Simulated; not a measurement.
**Al2Ru: an energy map of one atom**

The task, for Al2Ru: map the energy of atom 1 (Al) over a plane.

Computed with an electronic-structure code (DFT PBEsol, scalar-relativistic, plane waves, PAW, unless a step's input says otherwise).

1 further run of the same task is left out (set aside as unsound or not needed). Runs told in other sessions of the task aren't counted.

## 1. The structure to begin with

Symmetry: Fddd, No. 70, orthorhombic system. The conventional cell has a = 4.701 Å, b = 7.975 Å, c = 8.770 Å, α = 90.00°, β = 90.00°, γ = 90.00°. Al (site symmetry 2) is surrounded by 5 Ru at 2.57 to 2.72 Å and 5 Al at 2.59 to 2.73 Å. Ru (site symmetry 222) is surrounded by 10 Al at 2.57 to 2.72 Å.

As a file:

```cif
data_structure
_symmetry_space_group_name_H-M 'Fddd:1'
_symmetry_Int_Tables_number 70
_cell_length_a 4.7011
_cell_length_b 7.9753
_cell_length_c 8.7702
_cell_angle_alpha 90.000
_cell_angle_beta 90.000
_cell_angle_gamma 90.000
_cell_volume 328.82
loop_
_atom_site_label
_atom_site_type_symbol
_atom_site_symmetry_multiplicity
_atom_site_Wyckoff_symbol
_atom_site_fract_x
_atom_site_fract_y
_atom_site_fract_z
_atom_site_occupancy
Al1 Al 16 f 0.75000 0.57895 0.25000 1
Ru1 Ru 8 b 0.75000 0.25000 0.25000 1
```

It goes back to an entry of the Materials Project, which need not be the stable form.

It is the result of an earlier relaxation at this level (volume 13.70 Å³/atom; gap on the mesh: 0.08 eV).

## 2. The reference cell

Reference values: F = -13735.3203 eV; pressure 0.00 GPa; largest force 0.002 eV/Å; gap on the mesh 0.08 eV. It was computed beforehand with the settings of the runs below.

## 3. The scan: an energy map of one atom

Atom 1 (Al) is moved by p along (0.707, 0.707, 0.000) and q along (0.000, 0.000, 1.000) (Å), all else fixed; its images in the other cells move with it. Points alike by symmetry are run once.

## 4. p = -0.300, q = -0.300

input.yaml

```yaml
crystal:
  lattice:
    - [0.0, 3.9876480406, 4.3850793487]
    - [2.3505690924, 0.0, 4.3850793487]
    - [2.3505690924, 3.9876480406, 0.0]
  atoms:
    - { symbol: Al, position: [0.0632661743, 0.3683200124, 0.0414328917] }
    - { symbol: Al, position: [0.4210518264, 0.0789481736, 0.4210518264] }
    - { symbol: Al, position: [0.1710518264, 0.8289481736, 0.1710518264] }
    - { symbol: Al, position: [0.8289481736, 0.1710518264, 0.8289481736] }
    - { symbol: Ru, position: [0.75, 0.75, 0.75] }
    - { symbol: Ru, position: [0.5, 0.5, 0.5] }
basis:
  ecutwfc: 420
kpoints:
  mp_grid: { grid: [10, 10, 10] }
hamiltonian:
  xc: pbesol
scf:
  occupations: { method: gaussian, width: 0.03 }
output:
  forces: true
  stress: true
  eigenvalues: true
```

Run with:

```bash
dft run input.yaml --threads 2 --pin off --max-ram 5120MiB --backend cpu --events-out ev --progress --plain --runs-dir out
```

The log of the run (excerpt; [...] marks lines left out):

```text
Warning: RAYON_NUM_THREADS=2 ignored (pool sized by the plan → 2); use --threads N
[...]
Pseudopotentials: kind: paw
Pseudopotential: Al, paw, valence charge 3, recommended cutoff 420 eV (normal), Al.paw
Pseudopotential: Ru, paw, valence charge 16, recommended cutoff 420 eV (normal), Ru.paw
Functional definition: PBEsol
[...]
Crystal: 6 atoms, lattice volume = 82.205 Å³
Basis set: ecut = 420 eV, 1621 PW (Γ), exchange–correlation on 80×72×64 points (8 copies of the dense FFT grid, shifted against one another)
Bands: 28, of which v1, the nominal top of the filled ones, is band 22 counted from 1 (21 counted from 0)
Symmetry: 1 space group operations
Space group: P1 (ITA 1), of the structure as read, at distance tolerance 4.3e-5 Å
k-points: 504 of 1000 (time reversal used)
[...]
SCF iter   1: F=—  HF=-13734.445308 eV  |F-HF|=—  |Δ(HF+E_count)|=         —  Δρ=6.70e-3  dr2=3.44e-2  ethr=1.77e-3  ⟨swp⟩=7.3  Hψ=68524  notcnv=0  defer=1
[...]
SCF iter   6: F=-13734.438000 eV  HF=-13734.438000 eV  |F-HF|=2.05e-9  |Δ(HF+E_count)|=   5.05e-8  Δρ=1.53e-5  dr2=7.78e-8  ethr=2.27e-10  ⟨swp⟩=7.1  Hψ=65698  notcnv=0
[...]
SCF converged after 6 iterations
Free energy (F): -13734.438000 eV
[...]
E sigma→0 (E₀):  -13734.437931 eV
Entropy (-TS):   -0.000139 eV (-0.023 meV/atom)
Fermi energy:    14.206724 eV
[...]
--- Forces (eV/Å), atoms counted from 1 ---
  atom   1  Al     2.14867625     1.33545281     3.24996142
  atom   2  Al    -1.57516548    -0.86617754     0.39911808
  atom   3  Al    -1.04945808     0.54356812    -2.23610177
  atom   4  Al    -0.12097289    -0.22996073    -0.30413642
  atom   5  Ru     0.35278158    -0.55054437    -0.11761673
  atom   6  Ru     0.24402042    -0.23228418    -0.99122152
[...]
--- Stress (GPa, compression-positive) ---
        5.543158       1.463387      -1.414017
        1.463383       3.146461      -4.223310
       -1.414013      -4.223315       4.237389
  P = ⅓ Tr σ = 4.3090 GPa (43.090 kbar)
--- Band table (eV; the first three rows and the last of 504) ---
[...]
```

Wall time 25 s (2 threads of Intel Xeon 6975P-C (Granite Rapids), shared host); peak memory 1.1 GiB.

## 5. p = -0.300, q = 0.000

Changes to input.yaml since step 4:

```diff
@@ -6,3 +6,3 @@
   atoms:
-    - { symbol: Al, position: [0.0632661743, 0.3683200124, 0.0414328917] }
+    - { symbol: Al, position: [0.0974730809, 0.4025269191, 0.007225985] }
     - { symbol: Al, position: [0.4210518264, 0.0789481736, 0.4210518264] }
@@ -24 +24,5 @@
   eigenvalues: true
+  write_density: true
+  write_potential: true
+  elf: true
+  volumetric_format: npy
```

Run with:

```bash
dft run input.yaml --threads 2 --pin off --max-ram 5120MiB --backend cpu --events-out ev --progress --plain --runs-dir out
```

The log of the run (excerpt; [...] marks lines left out):

```text
[...]
SCF converged after 6 iterations
Free energy (F): -13734.871857 eV
[...]
E sigma→0 (E₀):  -13734.871823 eV
Entropy (-TS):   -0.000068 eV (-0.011 meV/atom)
Fermi energy:    14.209162 eV
[...]
--- Forces (eV/Å), atoms counted from 1 ---
  atom   1  Al     2.43427338     2.03498172    -0.22681850
  atom   2  Al    -1.64395338    -0.93821545     0.04922311
  atom   3  Al    -0.22498827    -0.06190799    -0.47660169
  atom   4  Al    -0.02928084    -0.08123997    -0.02852696
  atom   5  Ru    -0.01343259    -0.68731289     0.12523554
  atom   6  Ru    -0.52256420    -0.26627176     0.55746584
[...]
--- Stress (GPa, compression-positive) ---
        5.046640       2.992614      -2.069916
        2.992614       2.693938      -1.762406
       -2.069915      -1.762405       0.311287
  P = ⅓ Tr σ = 2.6840 GPa (26.840 kbar)
--- Band table (eV; the first three rows and the last of 504) ---
[...]
```

Run time: 33 s. Hardware: 2 threads of Intel Xeon 6975P-C (Granite Rapids), shared host; peak memory 1.1 GiB.

Density in a lattice plane of the grid's cell (edges 5.93 and 4.63 Å, at 0.079 of the third edge), which holds Al.

Ten even steps from ' ' (0.06 e/Å³) to '@' (0.35 e/Å³):
```
==========++**##%%@@@@@@%%########**++--::::--==
======----==++**%%@@@@@@@@@@%%######++::    ..--
==++====--====**##%%@@@@@@@@%%%%####**==..    ..
--++++++======++**##%%%%%%%%%%########**--..  ..
--++****++++++++**####%%########**********--::::
==++********++====++########****************++==
====++++****++--..::--++####**++++++++******++++
==========++++--      ::++****++++++++++****++++
==--------====--..      ..==**++++++++********++
++==--::::----==::        ::++++++++++++********
**++==--::::----==::..    ::==++++++++++****##**
****++==--------======------++++++++==++++**####
******++++==========++++++++****++++++==++++****
************++++++++++++**********++++++++++++++
++++++******************************++++++++++++
======++++**####%%%%######****####**++======++==
```
Columns run along the first of these edges and rows up along the second, over one cell in 24 and 16 even steps from the bottom left corner. Atoms in the plane (fractional): Al at (0.42, 0.42).

ELF in the same plane.

Ten even steps from ' ' (0.01) to '@' (0.69):
```
**++++++++##%%@@@@%%**======++##@@%%++::  ..--++
++++++====++##%%@@%%**==------++##%%++..      ::
--****++====++##%%%%**==--::::--++####--        
::**####++++++**##%%##++==::::--==**##**::      
::**%%%%##**++++**%%%%##++==------++**##**--..  
--**%%@@@@%%++----++##%%##++========**##%%##++--
++++##%%%%%%++::    ::++####**++====++**##%%##**
++++++**####++..        ==####++++==++**########
**======++**++::  ....    ==##**++====++**##%%##
##++==----==++==..  ....  ..++##**++++++**##%%%%
%%**++==----==++==::      ..==####**++++**##%%%%
@@%%##**++====++****++--::--++######******%%@@@@
@@%%%%####********##%%%%%%%%%%%%%%##########%%@@
%%%%%%%%@@%%%%##****##%%@@@@@@@@%%%%########%%%%
######%%@@@@@@@@%%##****##%%@@@@@@%%############
********##@@@@@@@@##**++++**%%@@@@%%**====++****
```
Columns run along the first of these edges and rows up along the second, over one cell in 24 and 16 even steps from the bottom left corner. Atoms in the plane (fractional): Al at (0.42, 0.42).

Both are smooth fields of the valence electrons: close to the nuclei they are not physical.

The highest ELF values outside the cores: 0.71 beside Al, off the lines to its neighbours, 1.1 Å from Al; 0.69 on the Al–Ru line, 1.1 Å from Al; 0.67 on the Al–Al line, 1.2 Å from Al.

## 6. p = -0.300, q = 0.300

Changes to input.yaml since step 5:

```diff
@@ -6,3 +6,3 @@
   atoms:
-    - { symbol: Al, position: [0.0974730809, 0.4025269191, 0.007225985] }
+    - { symbol: Al, position: [0.1316799876, 0.4367338257, -0.0269809217] }
     - { symbol: Al, position: [0.4210518264, 0.0789481736, 0.4210518264] }
@@ -24,5 +24 @@
   eigenvalues: true
-  write_density: true
-  write_potential: true
-  elf: true
-  volumetric_format: npy
```

Run with:

```bash
dft run input.yaml --threads 2 --pin off --max-ram 5120MiB --backend cpu --events-out ev --progress --plain --runs-dir out
```

The log of the run (excerpt; [...] marks lines left out):

```text
Warning: RAYON_NUM_THREADS=2 ignored (pool sized by the plan → 2); use --threads N
[...]
Pseudopotentials: kind: paw
Pseudopotential: Al, paw, valence charge 3, recommended cutoff 420 eV (normal), Al.paw
Pseudopotential: Ru, paw, valence charge 16, recommended cutoff 420 eV (normal), Ru.paw
Functional definition: PBEsol
[...]
Crystal: 6 atoms, lattice volume = 82.205 Å³
Basis set: ecut = 420 eV, 1621 PW (Γ), exchange–correlation on 80×72×64 points (8 copies of the dense FFT grid, shifted against one another)
Bands: 28, of which v1, the nominal top of the filled ones, is band 22 counted from 1 (21 counted from 0)
Symmetry: 1 space group operations
Space group: P1 (ITA 1), of the structure as read, at distance tolerance 4.3e-5 Å
k-points: 504 of 1000 (time reversal used)
[...]
SCF iter   1: F=—  HF=-13734.256347 eV  |F-HF|=—  |Δ(HF+E_count)|=         —  Δρ=7.10e-3  dr2=4.35e-2  ethr=1.77e-3  ⟨swp⟩=7.2  Hψ=68314  notcnv=0
[...]
SCF iter   6: F=-13734.247612 eV  HF=-13734.247612 eV  |F-HF|=3.66e-8  |Δ(HF+E_count)|=   5.68e-8  Δρ=1.15e-5  dr2=8.07e-8  ethr=2.27e-10  ⟨swp⟩=8.2  Hψ=69691  notcnv=0
[...]
SCF converged after 6 iterations
Free energy (F): -13734.247612 eV
[...]
E sigma→0 (E₀):  -13734.247560 eV
Entropy (-TS):   -0.000105 eV (-0.017 meV/atom)
Fermi energy:    14.166174 eV
[...]
--- Forces (eV/Å), atoms counted from 1 ---
  atom   1  Al     3.06845976     2.31142814    -4.26590449
  atom   2  Al    -1.45846818    -0.87538840    -0.29850717
  atom   3  Al     0.43157641    -0.05335989     0.85445431
  atom   4  Al     0.02156151    -0.07226519     0.20240856
  atom   5  Ru    -0.31539176    -0.59370196     0.32542607
  atom   6  Ru    -1.74773662    -0.71671512     3.18203380
[...]
--- Stress (GPa, compression-positive) ---
        7.441608       4.340752      -4.902362
        4.340754       2.745252      -0.573365
       -4.902360      -0.573362       8.051710
  P = ⅓ Tr σ = 6.0795 GPa (60.795 kbar)
--- Band table (eV; the first three rows and the last of 504) ---
[...]
```

It took 27 s on 2 threads of Intel Xeon 6975P-C (Granite Rapids), shared host; peak memory 1.1 GiB.

## 7. At p = 0.000, q = -0.300

Changes to input.yaml since step 6:

```diff
@@ -6,3 +6,3 @@
   atoms:
-    - { symbol: Al, position: [0.1316799876, 0.4367338257, -0.0269809217] }
+    - { symbol: Al, position: [0.0447412669, 0.3868449197, 0.1131550803] }
     - { symbol: Al, position: [0.4210518264, 0.0789481736, 0.4210518264] }
```

Run with:

```bash
dft run input.yaml --threads 2 --pin off --max-ram 5120MiB --backend cpu --events-out ev --progress --plain --runs-dir out
```

The log of the run (excerpt; [...] marks lines left out):

```text
Warning: RAYON_NUM_THREADS=2 ignored (pool sized by the plan → 2); use --threads N
[...]
Pseudopotentials: kind: paw
Pseudopotential: Al, paw, valence charge 3, recommended cutoff 420 eV (normal), Al.paw
Pseudopotential: Ru, paw, valence charge 16, recommended cutoff 420 eV (normal), Ru.paw
Functional definition: PBEsol
[...]
Crystal: 6 atoms, lattice volume = 82.205 Å³
Basis set: ecut = 420 eV, 1621 PW (Γ), exchange–correlation on 80×72×64 points (8 copies of the dense FFT grid, shifted against one another)
Bands: 28, of which v1, the nominal top of the filled ones, is band 22 counted from 1 (21 counted from 0)
Symmetry: 1 space group operations
Space group: P1 (ITA 1), of the structure as read, at distance tolerance 4.3e-5 Å
k-points: 504 of 1000 (time reversal used)
[...]
SCF iter   1: F=—  HF=-13734.790782 eV  |F-HF|=—  |Δ(HF+E_count)|=         —  Δρ=6.84e-3  dr2=3.92e-2  ethr=1.77e-3  ⟨swp⟩=7.3  Hψ=68245  notcnv=0  defer=1
[...]
SCF iter   6: F=-13734.783213 eV  HF=-13734.783213 eV  |F-HF|=1.75e-10  |Δ(HF+E_count)|=   8.99e-8  Δρ=1.42e-5  dr2=6.67e-8  ethr=2.27e-10  ⟨swp⟩=8.2  Hψ=70413  notcnv=0
[...]
SCF converged after 6 iterations
Free energy (F): -13734.783213 eV
[...]
E sigma→0 (E₀):  -13734.783188 eV
Entropy (-TS):   -0.000050 eV (-0.008 meV/atom)
Fermi energy:    14.170184 eV
[...]
--- Forces (eV/Å), atoms counted from 1 ---
  atom   1  Al     0.10478397    -0.06327281     3.77155258
  atom   2  Al    -0.05541213    -0.00025984     0.26210752
  atom   3  Al    -1.07698652     0.30875460    -1.95986594
  atom   4  Al    -0.00398238    -0.01438068    -0.20917468
  atom   5  Ru     0.36829511     0.01927329    -0.36136417
  atom   6  Ru     0.66316744    -0.25010253    -1.50321689
[...]
--- Stress (GPa, compression-positive) ---
        1.879786      -1.684690      -0.346378
       -1.684692       0.412964      -1.457358
       -0.346376      -1.457364       5.191346
  P = ⅓ Tr σ = 2.4947 GPa (24.947 kbar)
--- Band table (eV; the first three rows and the last of 504) ---
[...]
```

Run time: 27 s. Hardware: 2 threads of Intel Xeon 6975P-C (Granite Rapids), shared host; peak memory 1.1 GiB.

## 8. p = 0.300, q = -0.300

Changes to input.yaml since step 7:

```diff
@@ -6,3 +6,3 @@
   atoms:
-    - { symbol: Al, position: [0.0447412669, 0.3868449197, 0.1131550803] }
+    - { symbol: Al, position: [0.0262163596, 0.4053698271, 0.1848772689] }
     - { symbol: Al, position: [0.4210518264, 0.0789481736, 0.4210518264] }
```

Run with:

```bash
dft run input.yaml --threads 2 --pin off --max-ram 5120MiB --backend cpu --events-out ev --progress --plain --runs-dir out
```

The log of the run (excerpt; [...] marks lines left out):

```text
Warning: RAYON_NUM_THREADS=2 ignored (pool sized by the plan → 2); use --threads N
[...]
Pseudopotentials: kind: paw
Pseudopotential: Al, paw, valence charge 3, recommended cutoff 420 eV (normal), Al.paw
Pseudopotential: Ru, paw, valence charge 16, recommended cutoff 420 eV (normal), Ru.paw
Functional definition: PBEsol
[...]
Crystal: 6 atoms, lattice volume = 82.205 Å³
Basis set: ecut = 420 eV, 1621 PW (Γ), exchange–correlation on 80×72×64 points (8 copies of the dense FFT grid, shifted against one another)
Bands: 28, of which v1, the nominal top of the filled ones, is band 22 counted from 1 (21 counted from 0)
Symmetry: 1 space group operations
Space group: P1 (ITA 1), of the structure as read, at distance tolerance 4.3e-5 Å
k-points: 504 of 1000 (time reversal used)
[...]
SCF iter   1: F=—  HF=-13734.494434 eV  |F-HF|=—  |Δ(HF+E_count)|=         —  Δρ=7.26e-3  dr2=4.61e-2  ethr=1.77e-3  ⟨swp⟩=7.3  Hψ=68258  notcnv=0
[...]
SCF iter   6: F=-13734.485668 eV  HF=-13734.485668 eV  |F-HF|=5.28e-10  |Δ(HF+E_count)|=   1.55e-7  Δρ=1.48e-5  dr2=7.26e-8  ethr=2.27e-10  ⟨swp⟩=6.4  Hψ=59283  notcnv=0
[...]
SCF converged after 6 iterations
Free energy (F): -13734.485668 eV
[...]
E sigma→0 (E₀):  -13734.485668 eV
Entropy (-TS):   -0.000000 eV (-0.000 meV/atom)
Fermi energy:    14.068937 eV
[...]
--- Forces (eV/Å), atoms counted from 1 ---
  atom   1  Al    -1.75054301    -1.23701216     3.39587818
  atom   2  Al     0.55540523     0.82801806     0.29862848
  atom   3  Al    -0.81865867     0.00784913    -1.31881306
  atom   4  Al     0.12522892     0.20446717    -0.30537969
  atom   5  Ru     1.01734771     0.48912684    -0.36785947
  atom   6  Ru     0.87110810    -0.29244861    -1.70241957
[...]
--- Stress (GPa, compression-positive) ---
        2.567074      -2.233069       0.095289
       -2.233072       3.312258       1.237790
        0.095286       1.237782       6.406552
  P = ⅓ Tr σ = 4.0953 GPa (40.953 kbar)
--- Band table (eV; the first three rows and the last of 504) ---
[... band rows left out ...]
[...]
```

Wall time 23 s (2 threads of Intel Xeon 6975P-C (Granite Rapids), shared host); peak memory 1.1 GiB.

## 9. At p = 0.300, q = 0.000

Changes to input.yaml since step 8:

```diff
@@ -6,3 +6,3 @@
   atoms:
-    - { symbol: Al, position: [0.0262163596, 0.4053698271, 0.1848772689] }
+    - { symbol: Al, position: [0.0604232663, 0.4395767337, 0.1506703622] }
     - { symbol: Al, position: [0.4210518264, 0.0789481736, 0.4210518264] }
```

Run with:

```bash
dft run input.yaml --threads 2 --pin off --max-ram 5120MiB --backend cpu --events-out ev --progress --plain --runs-dir out
```

The log of the run (excerpt; [...] marks lines left out):

```text
[...]
SCF converged after 6 iterations
Free energy (F): -13734.898574 eV
[...]
E sigma→0 (E₀):  -13734.898574 eV
Entropy (-TS):   -0.000000 eV (-0.000 meV/atom)
Fermi energy:    14.100107 eV
[...]
--- Forces (eV/Å), atoms counted from 1 ---
  atom   1  Al    -2.24999067    -1.84153999    -0.45422110
  atom   2  Al     0.64470821     0.89808595    -0.03603502
  atom   3  Al     0.37285295    -0.00148560     0.83805695
  atom   4  Al     0.03720346     0.08782686    -0.03517248
  atom   5  Ru     0.78208525     0.59224481    -0.02255773
  atom   6  Ru     0.41317534     0.26480045    -0.29003106
[...]
--- Stress (GPa, compression-positive) ---
        0.576982      -0.924404       1.601928
       -0.924405       2.569168       1.636209
        1.601926       1.636208       1.632784
  P = ⅓ Tr σ = 1.5930 GPa (15.930 kbar)
--- Band table (eV; the first three rows and the last of 504) ---
  k-point 0: bands = ["-58.3863", "-58.3524", "-28.5309", "-28.4983", "-28.4409", "-28.4178", "-28.3756", "-28.3527", "3.0178", "7.9682", "9.2160", "9.4359", "10.0437", "10.3493", "10.6635", "10.7326", "10.8141", "11.2488", "12.0925", "12.9076", "13.0263", "14.0195", "15.7747", "16.2949", [...]
[...]
```

Run time: 26 s. Hardware: 2 threads of Intel Xeon 6975P-C (Granite Rapids), shared host; peak memory 1.1 GiB.

## 10. Point p = 0.300, q = 0.300

Changes to input.yaml since step 9:

```diff
@@ -6,3 +6,3 @@
   atoms:
-    - { symbol: Al, position: [0.0604232663, 0.4395767337, 0.1506703622] }
+    - { symbol: Al, position: [0.0946301729, 0.4737836404, 0.1164634555] }
     - { symbol: Al, position: [0.4210518264, 0.0789481736, 0.4210518264] }
```

Run with:

```bash
dft run input.yaml --threads 2 --pin off --max-ram 5120MiB --backend cpu --events-out ev --progress --plain --runs-dir out
```

The log of the run (excerpt; [...] marks lines left out):

```text
Warning: RAYON_NUM_THREADS=2 ignored (pool sized by the plan → 2); use --threads N
[...]
Pseudopotentials: kind: paw
Pseudopotential: Al, paw, valence charge 3, recommended cutoff 420 eV (normal), Al.paw
Pseudopotential: Ru, paw, valence charge 16, recommended cutoff 420 eV (normal), Ru.paw
Functional definition: PBEsol
[...]
Crystal: 6 atoms, lattice volume = 82.205 Å³
Basis set: ecut = 420 eV, 1621 PW (Γ), exchange–correlation on 80×72×64 points (8 copies of the dense FFT grid, shifted against one another)
Bands: 28, of which v1, the nominal top of the filled ones, is band 22 counted from 1 (21 counted from 0)
Symmetry: 1 space group operations
Space group: P1 (ITA 1), of the structure as read, at distance tolerance 4.3e-5 Å
k-points: 504 of 1000 (time reversal used)
[...]
SCF iter   1: F=—  HF=-13734.208781 eV  |F-HF|=—  |Δ(HF+E_count)|=         —  Δρ=6.59e-3  dr2=3.40e-2  ethr=1.77e-3  ⟨swp⟩=7.4  Hψ=68872  notcnv=0  defer=1
[...]
SCF iter   6: F=-13734.201970 eV  HF=-13734.201970 eV  |F-HF|=6.83e-9  |Δ(HF+E_count)|=   2.41e-7  Δρ=1.51e-5  dr2=8.14e-8  ethr=2.27e-10  ⟨swp⟩=4.7  Hψ=58630  notcnv=0
[...]
SCF converged after 6 iterations
Free energy (F): -13734.201970 eV
[...]
E sigma→0 (E₀):  -13734.201958 eV
Entropy (-TS):   -0.000022 eV (-0.004 meV/atom)
Fermi energy:    14.152481 eV
[...]
--- Forces (eV/Å), atoms counted from 1 ---
  atom   1  Al    -3.06835588    -2.29336976    -4.41556264
  atom   2  Al     0.63832393     0.83327976    -0.37915098
  atom   3  Al     1.89026144     0.58323195     3.76599874
  atom   4  Al    -0.00931009     0.05916406     0.19309704
  atom   5  Ru     0.34773635     0.57078279     0.32437011
  atom   6  Ru     0.20138409     0.24691844     0.51122845
[...]
--- Stress (GPa, compression-positive) ---
        1.644142       0.355162       3.836850
        0.355163       2.218142       3.405066
        3.836850       3.405070       7.745915
  P = ⅓ Tr σ = 3.8694 GPa (38.694 kbar)
--- Band table (eV; the first three rows and the last of 504) ---
[... band rows left out ...]
[...]
```

Run time: 27 s. Hardware: 2 threads of Intel Xeon 6975P-C (Granite Rapids), shared host; peak memory 1.1 GiB.

(Part 1 of 2 ends here.)
